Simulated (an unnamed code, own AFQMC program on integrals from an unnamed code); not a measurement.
# The tin atom (triplet): AFQMC on the coupled-cluster ladder, def2-SVP, part 2 of 2

unnamed code, Gaussian basis, and an in-house AFQMC program on its integrals; all values are calculated; def2-SVP, frozen cores.

## Step 11: Full CI (quintet)

The input, in.yaml:

```yaml
crystal:
  periodic: [false, false, false]
  atoms:
    - {symbol: Sn, position_ang: [0.000000, 0.000000, 0.000000]}
basis:
  gaussian: {orbitals: def2-SVP}
magnetization: {spin_polarized: false, initial_magnetization: 4}
correlation: {method: fci, electrons: outside_noble_gas}
```

Started as:

```console
dft run in.yaml --threads 1 --pin off --events-out ev --progress --plain --max-ram 24576MiB --backend cuda --devices 0, --max-vram 18GiB
```

Log:

```text
Functional definition: HF
  name "HF"
  cite "Fock, Z. Phys. 61, 126 (1930) doi:10.1007/BF01340294"
  parent pbe
  exchange = exact_x
  correlation = 0
218 factors; integrals over basis functions are off by at most 2.8e-8 eV
mean field evaluation 1: about -5801.2736 eV, gradient 7.9e0 eV
mean field evaluation 2: about -5801.2736 eV, gradient 7.9e0 eV
mean field evaluation 4: about -5802.1051 eV, gradient 6.1e-1 eV
mean field evaluation 8: about -5802.1104 eV, gradient 2.0e-5 eV
mean field -5802.11037631 eV, -213.2236235179 hartree, gradient 3.5e-6 eV, S^2 6.000000; 0 other end points of the search recorded, 0 dependent functions left out
mean field evaluation 16: about -5802.1946 eV, gradient 2.3e-1 eV
9 core orbitals not correlated: weight in the atoms' cores, before any rotation towards them, 1.000 or more for the frozen orbitals, at most 0.000 for the correlated occupied ones
reference -5802.11037631 eV, -213.2236235179 hartree; 4, 0 occupied and 13, 17 virtual orbitals, 218 factors
state -5802.56126494 eV, -213.2401933691 hartree
Total energy: -5802.56126494 eV, -213.2401933691 hartree
```

Run time: 12 s. Hardware: 1 × NVIDIA H100 80GB HBM3 with 1 thread of AMD EPYC 7R13 (Zen 3), shared host; peak host memory 1.5 GiB.

From the report: 327 determinants, symmetry Au.

## Step 12: CCSDT(Q) on UHF

The input, in.yaml:

```yaml
crystal:
  periodic: [false, false, false]
  atoms:
    - {symbol: Sn, position_ang: [0.000000, 0.000000, 0.000000]}
basis:
  gaussian: {orbitals: def2-SVP}
magnetization: {spin_polarized: true, initial_magnetization: 2}
correlation: {method: ccsdt_q, electrons: outside_noble_gas}
```

Launched as before.

Log, shortened:

```text
Functional definition: HF
  name "HF"
  cite "Fock, Z. Phys. 61, 126 (1930) doi:10.1007/BF01340294"
  parent pbe
[...]
218 factors; integrals over basis functions are off by at most 2.8e-8 eV
[...]
mean field -5805.17192633 eV, -213.3361334058 hartree, gradient 1.1e-6 eV, S^2 2.009582; 4 other end points of the search recorded, 0 dependent functions left out
9 core orbitals not correlated: weight in the atoms' cores, before any rotation towards them, 1.000 or more for the frozen orbitals, at most 0.000 for the correlated occupied ones
reference -5805.17192633 eV, -213.3361334058 hartree; 3, 1 occupied and 14, 16 virtual orbitals, 218 factors
second order -0.93234760 eV of doubles, -0.00000000 eV of singles
cycle   1  -1.19254700 eV  change   -2.6e-1 eV  update   5.0e-2
[...]
cycle  11  -1.33191944 eV  change    3.8e-8 eV  update   2.0e-8
perturbative correction -0.00057358 eV, -0.0000210786 hartree
Total energy: -5806.50441935 eV, -213.3851016209 hartree
```

It took 14 s on 1 × NVIDIA H100 80GB HBM3 with 1 thread of AMD EPYC 7R13 (Zen 3), shared host; peak host memory 1.5 GiB.

From the report: ⟨S²⟩ of the determinant 2.010 (pure triplet: 2.00); correlation -1.3325 eV; T1 0.008; largest double amplitude 0.10.

## Step 13: Phaseless AFQMC, CISD trial on UHF

It reads the integrals that the CCSD(T) run on this determinant wrote.

Started as:

```console
afqmc ham --method phaseless --trial cisd --walkers 4000 --populations 20 --least-time 60 --time-step 0.005 --steps-per-block 50 --equilibration-blocks 28 --max-blocks 4000 --target-error 7e-05 --factor-cut 1e-05 --start spin_pure --seed 4165 --release-times 0.24,0.5,1,1.5 --release-step 0.02 --release-every 3 --taylor-order 6
```

Log:

```text
orbitals 17  electrons 3 1  factors 101 of 148
reference energy -213.33613327 Eh
CCSD correlation -0.04813511 Eh in 9 cycles, weight of the determinant in the CISD state 0.9497
energy of the start -213.384245 Eh
 block  time / (1/Eh)  mean weight  energy / Eh
     1     0.250  1.0000  -213.384243
     2     0.500  1.0000  -213.384312
     3     0.750  1.0000  -213.384402
     4     1.000  1.0000  -213.384507
     5     1.250  0.9999  -213.384579
     6     1.500  1.0001  -213.384662
     7     1.750  0.9999  -213.384741
     8     2.000  1.0000  -213.384798
     9     2.250  1.0000  -213.384808
    10     2.500  1.0000  -213.384887
    11     2.750  1.0000  -213.384932
    12     3.000  1.0000  -213.384949
    13     3.250  1.0000  -213.385021
    14     3.500  0.9999  -213.385003
    15     3.750  0.9999  -213.385011
    16     4.000  0.9999  -213.384982
    17     4.250  1.0000  -213.384994
    18     4.500  1.0000  -213.385050
    19     4.750  1.0000  -213.385062
    20     5.000  0.9999  -213.385070
    21     5.250  1.0001  -213.385124
    22     5.500  0.9999  -213.385100
    23     5.750  1.0000  -213.385051
    24     6.000  1.0000  -213.385015
    25     6.250  0.9999  -213.385048
    26     6.500  0.9999  -213.385130
    27     6.750  1.0000  -213.385075
    28     7.000  1.0000  -213.385028
    29     7.250  1.0000  -213.385030
    30     7.500  1.0000  -213.385034
    31     7.750  1.0000  -213.385083
    32     8.000  1.0000  -213.385083
    33     8.250  0.9999  -213.385025
    34     8.500  0.9999  -213.385018
    35     8.750  1.0001  -213.385031
    36     9.000  1.0000  -213.385037
    37     9.250  1.0000  -213.385039
    38     9.500  1.0001  -213.385019
    39     9.750  1.0000  -213.384989
    40    10.000  1.0000  -213.384996
    41    10.250  1.0000  -213.384973
    42    10.500  1.0000  -213.385005
    43    10.750  1.0000  -213.385079
    44    11.000  1.0000  -213.385056
    45    11.250  1.0000  -213.385019
    46    11.500  1.0000  -213.385051
    47    11.750  0.9999  -213.385022
    48    12.000  1.0001  -213.385006
    49    12.250  1.0000  -213.385125
    50    12.500  1.0000  -213.385156
    51    12.750  0.9999  -213.385147
    52    13.000  1.0001  -213.385112
    53    13.250  1.0000  -213.385121
    54    13.500  0.9999  -213.385129
    55    13.750  1.0000  -213.385075
    56    14.000  1.0000  -213.385154
    57    14.250  1.0000  -213.385181
    58    14.500  1.0000  -213.385085
    59    14.750  0.9999  -213.385017
    60    15.000  1.0001  -213.385011
    61    15.250  1.0000  -213.385061
    62    15.500  1.0000  -213.385072
    63    15.750  0.9998  -213.385113
    64    16.000  1.0001  -213.385788
    65    16.250  1.0000  -213.385033
    66    16.500  1.0000  -213.385048
    67    16.750  1.0001  -213.385052
    68    17.000  1.0001  -213.385069
    69    17.250  1.0000  -213.384994
    70    17.500  1.0000  -213.385017
    71    17.750  1.0001  -213.385018
    72    18.000  1.0000  -213.385006
    73    18.250  0.9999  -213.385040
    74    18.500  1.0001  -213.385024
    75    18.750  1.0001  -213.385053
    76    19.000  0.9999  -213.385010
    77    19.250  1.0000  -213.385034
    78    19.500  0.9999  -213.385049
error from the spread of 20 populations
released: time / (1/Eh)  energy / Eh  error  mean overlap
  0.24  -213.385070  0.000017  0.9999
  0.50  -213.385103  0.000027  0.9999
  1.00  -213.385079  0.000009  1.0010
  1.50  -213.385122  0.000013  0.9989
energy -213.385068 +/- 0.000020 Eh
```

Hardware: 1 × NVIDIA H100 80GB HBM3 with 2 threads of AMD EPYC 7R13 (Zen 3), shared host.

Energy -5806.5035 ± 0.0005 eV. Caveats: constraint bias not in the error.

## Step 14: Phaseless AFQMC, single-determinant trial on UHF

It reads the integrals that the CCSD(T) run on this determinant wrote.

Started as:

```console
afqmc ham --method phaseless --trial hf --walkers 4000 --populations 20 --least-time 40 --time-step 0.005 --steps-per-block 20 --equilibration-blocks 112 --max-blocks 4000 --target-error 0.00036 --factor-cut 1e-05 --start spin_pure --seed 1996 --taylor-order 6
```

Log:

```text
orbitals 17  electrons 3 1  factors 101 of 148
reference energy -213.33613327 Eh
CCSD correlation -0.04813511 Eh in 9 cycles, weight of the determinant in the CISD state 0.9497
energy of the start -213.336195 Eh
 block  time / (1/Eh)  mean weight  energy / Eh
     1     0.100  1.0000  -213.340843
     2     0.200  1.0002  -213.344926
     3     0.300  1.0002  -213.348785
     4     0.400  1.0001  -213.352137
     5     0.500  1.0002  -213.354959
     6     0.600  1.0001  -213.357554
     7     0.700  1.0002  -213.360223
     8     0.800  1.0002  -213.362466
     9     0.900  1.0001  -213.364413
    10     1.000  1.0002  -213.366191
    11     1.100  1.0002  -213.367595
    16     1.600  1.0000  -213.374703
    21     2.100  1.0000  -213.377759
    26     2.600  1.0000  -213.380860
    31     3.100  1.0001  -213.382643
    36     3.600  1.0000  -213.383502
    41     4.100  1.0000  -213.383265
    46     4.600  1.0000  -213.384955
    51     5.100  1.0000  -213.385684
    56     5.600  1.0000  -213.385533
    61     6.100  1.0000  -213.384627
    66     6.600  0.9999  -213.384224
    71     7.100  1.0000  -213.383853
    76     7.600  1.0000  -213.385076
    81     8.100  1.0000  -213.385342
    86     8.600  1.0000  -213.384650
    91     9.100  0.9999  -213.384186
    96     9.600  0.9998  -213.383675
   101    10.100  1.0000  -213.386508
   106    10.600  1.0000  -213.385657
   111    11.100  1.0001  -213.385350
   116    11.600  1.0000  -213.385130
   121    12.100  1.0000  -213.383732
   126    12.600  1.0000  -213.385333
   131    13.100  1.0000  -213.385860
   136    13.600  1.0000  -213.384104
   141    14.100  1.0000  -213.383119
   146    14.600  1.0001  -213.384158
   151    15.100  1.0000  -213.385382
   156    15.600  1.0000  -213.383610
   161    16.100  1.0001  -213.385322
   166    16.600  1.0000  -213.384226
   171    17.100  0.9998  -213.384596
   176    17.600  1.0000  -213.383617
   181    18.100  0.9998  -213.383870
   186    18.600  1.0000  -213.385144
   191    19.100  1.0001  -213.383560
   196    19.600  1.0001  -213.384017
   201    20.100  1.0000  -213.384281
error from the spread of 20 populations
energy -213.384431 +/- 0.000335 Eh
```

Hardware: 1 × NVIDIA H100 80GB HBM3 with 2 threads of AMD EPYC 7R13 (Zen 3), shared host.

Energy -5806.4862 ± 0.0091 eV. Caveats: constraint bias not in the error.

## Step 15: Free-projection AFQMC, CISD trial on UHF

It reads the integrals that the CCSD(T) run on this determinant wrote.

Started as:

```console
afqmc ham --method free --trial cisd --walkers 4000 --time-step 0.03 --max-blocks 4000 --target-error 0.00014 --factor-cut 1e-05 --seed 2015 --times 0,0.3,0.6,1.2,1.8,2.4,3.6,4.8,6 --taylor-order 8
```

Log:

```text
orbitals 17  electrons 3 1  factors 101 of 148
reference energy -213.33613327 Eh
CCSD correlation -0.04813511 Eh in 9 cycles, weight of the determinant in the CISD state 0.9497
repeat  energy at the last time / Eh  error
    10  -213.385100  0.000014
    20  -213.385107  0.000009
    30  -213.385105  0.000007
time / (1/Eh)  energy / Eh  error  mean overlap
  0.00  -213.384269  0.000001  1.0531
  0.30  -213.384602  0.000002  1.0530
  0.60  -213.384797  0.000003  1.0529
  1.20  -213.384984  0.000004  1.0541
  1.80  -213.385056  0.000004  1.0554
  2.40  -213.385083  0.000004  1.0567
  3.60  -213.385109  0.000005  1.0564
  4.80  -213.385109  0.000005  1.0574
  6.00  -213.385104  0.000007  1.0585
energy -213.385104 +/- 0.000007 Eh
```

Hardware: 1 × NVIDIA H100 80GB HBM3 with 2 threads of AMD EPYC 7R13 (Zen 3), shared host.

Energy -5806.5045 ± 0.0002 eV. Caveats: remainder of the start not in the error.

## Step 16: All levels side by side

The full CI on restricted orbitals is not used as the yardstick for these unrestricted rows.

On the UHF determinant, counted from CCSDT(Q) (a yardstick, not exact):

| level | energy (eV) | from CCSDT(Q) (kcal/mol) | statistical error (kcal/mol) |
| --- | --- | --- | --- |
| HF | -5805.1719 | +30.73 |  |
| MP2 | -5806.1043 | +9.23 |  |
| CCSD | -5806.4817 | +0.52 |  |
| CCSD(T) | -5806.4978 | +0.15 |  |
| CCSDT(Q) | -5806.5044 | 0.00 |  |
| Phaseless AFQMC, CISD trial, step 0.005, 4000 walkers | -5806.5035 | +0.02 | 0.01 |
| Phaseless AFQMC, single-determinant trial, step 0.005, 4000 walkers | -5806.4862 | +0.42 | 0.21 |
| Free-projection AFQMC, CISD trial, step 0.03, 4000 walkers | -5806.5045 | 0.00 | 0.00 |

The functionals' totals stand on their own zeros and serve differences with other points: PBE -5829.876 eV; r2SCAN -5832.107 eV; PBE0 -5830.156 eV; B3LYP -5832.008 eV; wB97M-V -5828.712 eV; B2PLYP -5822.392 eV.

## Step 17: Results

What follows sums up all 2 parts.

```
                                                      quantity                  value
                                  CCSD(T) on UHF from CCSDT(Q)         +0.15 kcal/mol
              Phaseless AFQMC, CISD trial on UHF from CCSDT(Q)  +0.02 ± 0.01 kcal/mol
Phaseless AFQMC, single-determinant trial on UHF from CCSDT(Q)  +0.42 ± 0.21 kcal/mol
        Free-projection AFQMC, CISD trial on UHF from CCSDT(Q)   0.00 ± 0.00 kcal/mol
```

What this shows: On UHF the phaseless walk with the CISD trial lies +0.02 kcal/mol from CCSDT(Q), within three error bars. Free projection has no constraint; at the last time it gives 0.00 ± 0.00 kcal/mol, and from a start that isn't spin pure other spins can mix in. Error bars are statistical and leave out the constraint, the time step and what remains of the start. Sn carries a core potential, and spin-orbit coupling is left out.
